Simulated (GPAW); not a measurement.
Runs of GPAW 26.7.0 on GaGe3. The structure is cubic, space group Fm-3m (No. 225). Conventional cell: a = 6.774 Å, b = 6.774 Å, c = 6.774 Å, α = 90.00°, β = 90.00°, γ = 90.00°. Ge (site symmetry m-3m) is surrounded by 8 Ge at 2.93 Å. Ge (site symmetry -43m) has 4 Ge at 2.93 Å and 4 Ga at 2.93 Å as nearest neighbours. Ga (site symmetry m-3m) is surrounded by 8 Ge at 2.93 Å. The cell comes from a database or a generator and needn't be the stable form of this composition.

```csv
task,level,potentials or basis,cell,k mesh,cutoff (eV),maxiter,optimizer,fmax,max steps,convergence,gap on the mesh (eV),pressure (GPa),relaxed volume (Å³/atom)
relaxation of cell and atoms,PBEsol+D3,"PAW data sets generated in the run's folder for this functional, pw",relaxed,7 × 7 × 7,600,150,BFGS,0.02 eV/Å,60,density=1e-05 forces=0.0001,none,-0.1,17.88
relaxation of cell and atoms,PBEsol+D4,"PAW data sets generated in the run's folder for this functional, pw",relaxed,7 × 7 × 7,600,150,BFGS,0.02 eV/Å,60,density=1e-05 forces=0.0001,none,-0.1,17.81
relaxation of cell and atoms,PBEsol+D3(BJ)+ATM,"PAW data sets generated in the run's folder for this functional, pw",relaxed,7 × 7 × 7,600,150,BFGS,0.02 eV/Å,60,density=1e-05 forces=0.0001,none,-0.2,(a)
single point,LDA,"the program's PAW data sets (release 1.2.1) made for this functional, pw",as given,6 × 6 × 6,450,120,-,-,-,default,none,-4.7,-
```

Alike in all rows: no spin polarisation; smearing fermi-dirac 0.05 eV.

Question: Estimate the missing entries.

Answer: (a) 17.67.

Caveats: the real-space grid changes only in steps as the cell moves (some runs); pairwise dispersion overbinds metals, which lowers pressure and volume (some runs); the cutoff is short for stress and forces, so pressures can be off by a GPa or more (some runs).

A k mesh can miss the band edges, and the runs leave out spin-orbit coupling on Ga, Ge.

A gap of «none» marks a metal or a gap under the smearing width.

Not every run made on this cell is shown here.

Cost: 4 timed runs behind this (inputs of 4 atoms) took 15 s to 3.5 min of wall time each, on one thread of Arm Neoverse N1. Among them: LDA single point, 15 s; PBEsol+D3 cell relaxation, 2 min; PBEsol+D4 cell relaxation, 3.5 min. This isn't a like-for-like benchmark. The hosts were shared with other jobs, which can slow a run.
